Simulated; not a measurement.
# SiC (P6_3mc): cell relaxations under several functionals, by script

A script is to give cell relaxations under several functionals; the system is SiC (P6_3mc).

Program: an electronic-structure code through its Python package. The levels of theory stand in the script. These are calculated values, not measurements.

**1. Starting point**

The structure is hexagonal, space group P6_3mc (No. 186). Conventional cell: a = 3.076 Å, b = 3.076 Å, c = 5.048 Å, α = 90.00°, β = 90.00°, γ = 120.00°. Si (site symmetry 3m) has 4 C at 1.87 to 1.94 Å in its first shell of neighbours. C (site symmetry 3m) is surrounded by 4 Si at 1.87 to 1.94 Å.

The script holds or builds the structure itself.

**2. The code**

Input file sic_lattice.py:

```python
"""Relaxed cell of SiC under several functionals."""

import dft
import numpy as np

def edges_and_angles(cell):
    cell = np.asarray(cell)
    a, b, c = np.linalg.norm(cell, axis=1)
    cosines = cell[1] @ cell[2] / (b * c), cell[0] @ cell[2] / (a * c), cell[0] @ cell[1] / (a * b)
    return (a, b, c, *np.degrees(np.arccos(cosines)))


def main() -> None:
    vectors = np.array([
        [3.076, 0.0, 0.0],
        [-1.538, 2.663894, 0.0],
        [0.0, 0.0, 5.048],
    ])
    xtal = (
        dft.Lattice.of(vectors)
        .atom("Si", (1 / 3, 2 / 3, 0.0))
        .atom("Si", (2 / 3, 1 / 3, 0.5))
        .atom("C", (1 / 3, 2 / 3, 0.385))
        .atom("C", (2 / 3, 1 / 3, 0.885))
    )

    base = (
        xtal.calculation()
        .kpoints(12, 12, 6)
        .occupations("fixed")
        .scf(tolerance=1e-09)
        .relax(cell=True, force_tolerance=0.02)  # relax until the tolerances are met
    )

    levels = [("rpbe", "none"), ("r2scan", "rvv10"), ("revpbe", "d3bj")]
    print("level            a       b       c    alpha   beta  gamma  V/atom  steps")
    for name, dispersion in levels:
        seen = []
        run = base.functional(name, dispersion=dispersion).session().plan()
        res = run.execute(on_event=lambda e: seen.append(e) if e["event"] == "relax_step" else None)
        cell = res.lattice.cell_ang
        label = name if dispersion == "none" else f"{name}+{dispersion}"
        print("{:13s} {:7.4f} {:7.4f} {:7.4f} {:6.2f} {:6.2f} {:6.2f}".format(label, *edges_and_angles(cell)), f"{abs(np.linalg.det(cell)) / len(res.lattice.sites):7.3f} {len(seen):5d}")


if __name__ == "__main__":
    main()
```

**3. The run**

Command:

```sh
$ python sic_lattice.py
```

What it wrote:

```text
level            a       b       c    alpha   beta  gamma  V/atom  steps
DeckWarning: basis.ecutwfc = 420 eV, auto-derived from the records' recommended cutoffs: set by Si (normal level)
DeckWarning: relax.cell: scf.convergence.dr2_threshold = 1e-9 eV is looser than the 4e-10 eV advised for a relaxation that steers and ends on the stress (1e-10 eV for each atom of the cell: 4). What an SCF threshold leaves in a stress goes as its square root, and in the free energy as the threshold itself, and one [...]
rpbe           3.1075  3.1075  5.0993  90.00  90.00 120.00  10.661     8
DeckWarning: basis.ecutwfc = 500 eV, auto-derived from the records' recommended cutoffs: set by Si (their level for a meta-GGA)
r2scan+rvv10   3.0723  3.0723  5.0439  90.00  90.00 120.00  10.307     6
revpbe+d3bj    3.0596  3.0596  5.0212  90.00  90.00 120.00  10.177     6
```

(Warnings from the package without file and line, shortened.)

Wall time 94 s (1 thread of Arm Neoverse V2, shared host); peak memory 0.61 GiB.

A comment line of the script is reworded here; the code is as run.

**4. The engine's runs**

One row for each of the 3 runs:

```csv
run,functional,dispersion,energy (eV/atom),final volume (Å³/atom),pressure (GPa),gap on the mesh (eV),SCF cycles in all,CPU time (s)
1,rpbe,none,-445.7384,10.66,0.00,2.38,44,25
2,r2scan,rvv10,-445.3685,10.31,0.02,2.60,36,51
3,revpbe,d3bj,-445.7303,10.18,-0.05,2.27,33,18
```

Totals under unlike functionals or potentials can't be compared directly.

**5. The relaxation of run 1, step by step**

Step by step:

```csv
step,energy from step 1 (eV/cell),largest force component (eV/Å),pressure (GPa),volume (Å³)
1,0.0000,0.7614,6.96,41.36
2,-0.0401,0.4371,3.19,42.04
3,-0.0595,0.0165,-0.64,42.76
4,-0.0604,0.0105,-0.10,42.65
5,-0.0604,0.0008,0.00,42.63
6,-0.0627,0.0008,0.09,42.63
7,-0.0627,0.0002,0.00,42.64
8,-0.0627,0.0002,0.00,42.64
```

Step 1 is the start. Steps 6, 8 each repeat the geometry before them on a plane-wave basis chosen anew, so the energy can jump there without any move.

|  | before | after | change |
| --- | --- | --- | --- |
| a (Å) | 3.076 | 3.107 | +1.0 % |
| b (Å) | 3.076 | 3.107 | +1.0 % |
| c (Å) | 5.048 | 5.099 | +1.0 % |
| volume (Å³/atom) | 10.34 | 10.66 | +3.1 % |
| shortest distance (Å) | 1.868 | 1.902 | +1.8 % |
| space group (0.01 Å) | P6_3mc | P6_3mc | same |

Forces and stress were held to the start's 12 operations: a distortion of lower symmetry was not tested.

**6. How the relaxation of run 3 went**

The steps of the relaxation:

| step | energy from step 1 (eV/cell) | largest force component (eV/Å) | pressure (GPa) | volume (Å³) |
| --- | --- | --- | --- | --- |
| 1 | 0.0000 | 0.7630 | -3.27 | 41.36 |
| 2 | -0.0284 | 0.4560 | -1.50 | 41.02 |
| 3 | -0.0375 | 0.2459 | 1.02 | 40.53 |
| 4 | -0.0453 | 0.0005 | 0.00 | 40.71 |
| 5 | -0.0453 | 0.0001 | 0.00 | 40.71 |
| 6 | -0.0444 | 0.0001 | -0.05 | 40.71 |

Step 1 is the start. Step 6 repeats the geometry before it on a plane-wave basis chosen anew for that cell, so its energy need not be comparable with the rows above.

|  | before | after | change |
| --- | --- | --- | --- |
| a (Å) | 3.076 | 3.060 | -0.5 % |
| b (Å) | 3.076 | 3.060 | -0.5 % |
| c (Å) | 5.048 | 5.021 | -0.5 % |
| volume (Å³/atom) | 10.34 | 10.18 | -1.6 % |
| shortest distance (Å) | 1.868 | 1.873 | +0.3 % |
| space group (0.01 Å) | P6_3mc | P6_3mc | same |

Forces and stress were held to the start's 12 operations: a distortion of lower symmetry was not tested.

**7. Summary of results**

```
       quantity                                        value
  runs compared                                            3
 relaxed volume  10.18 (revpbe d3bj) to 10.66 Å³/atom (rpbe)
gap on the mesh            2.27 (revpbe) to 2.60 eV (r2scan)
```

What this shows: From smallest to largest: revPBE+D3BJ (10.18 Å³ an atom, -1.6 % against the start), r2SCAN+RVV10 (10.31 Å³ an atom, -0.3 % against the start) and RPBE (10.66 Å³ an atom, +3.1 % against the start). The spread is 4.8 % in volume. In run 1, over 5 moves the cell grew by 3.1 % in volume, and the space group stayed P6_3mc. In run 3, over 4 moves the cell shrank by 1.6 % in volume, and the space group stayed P6_3mc.
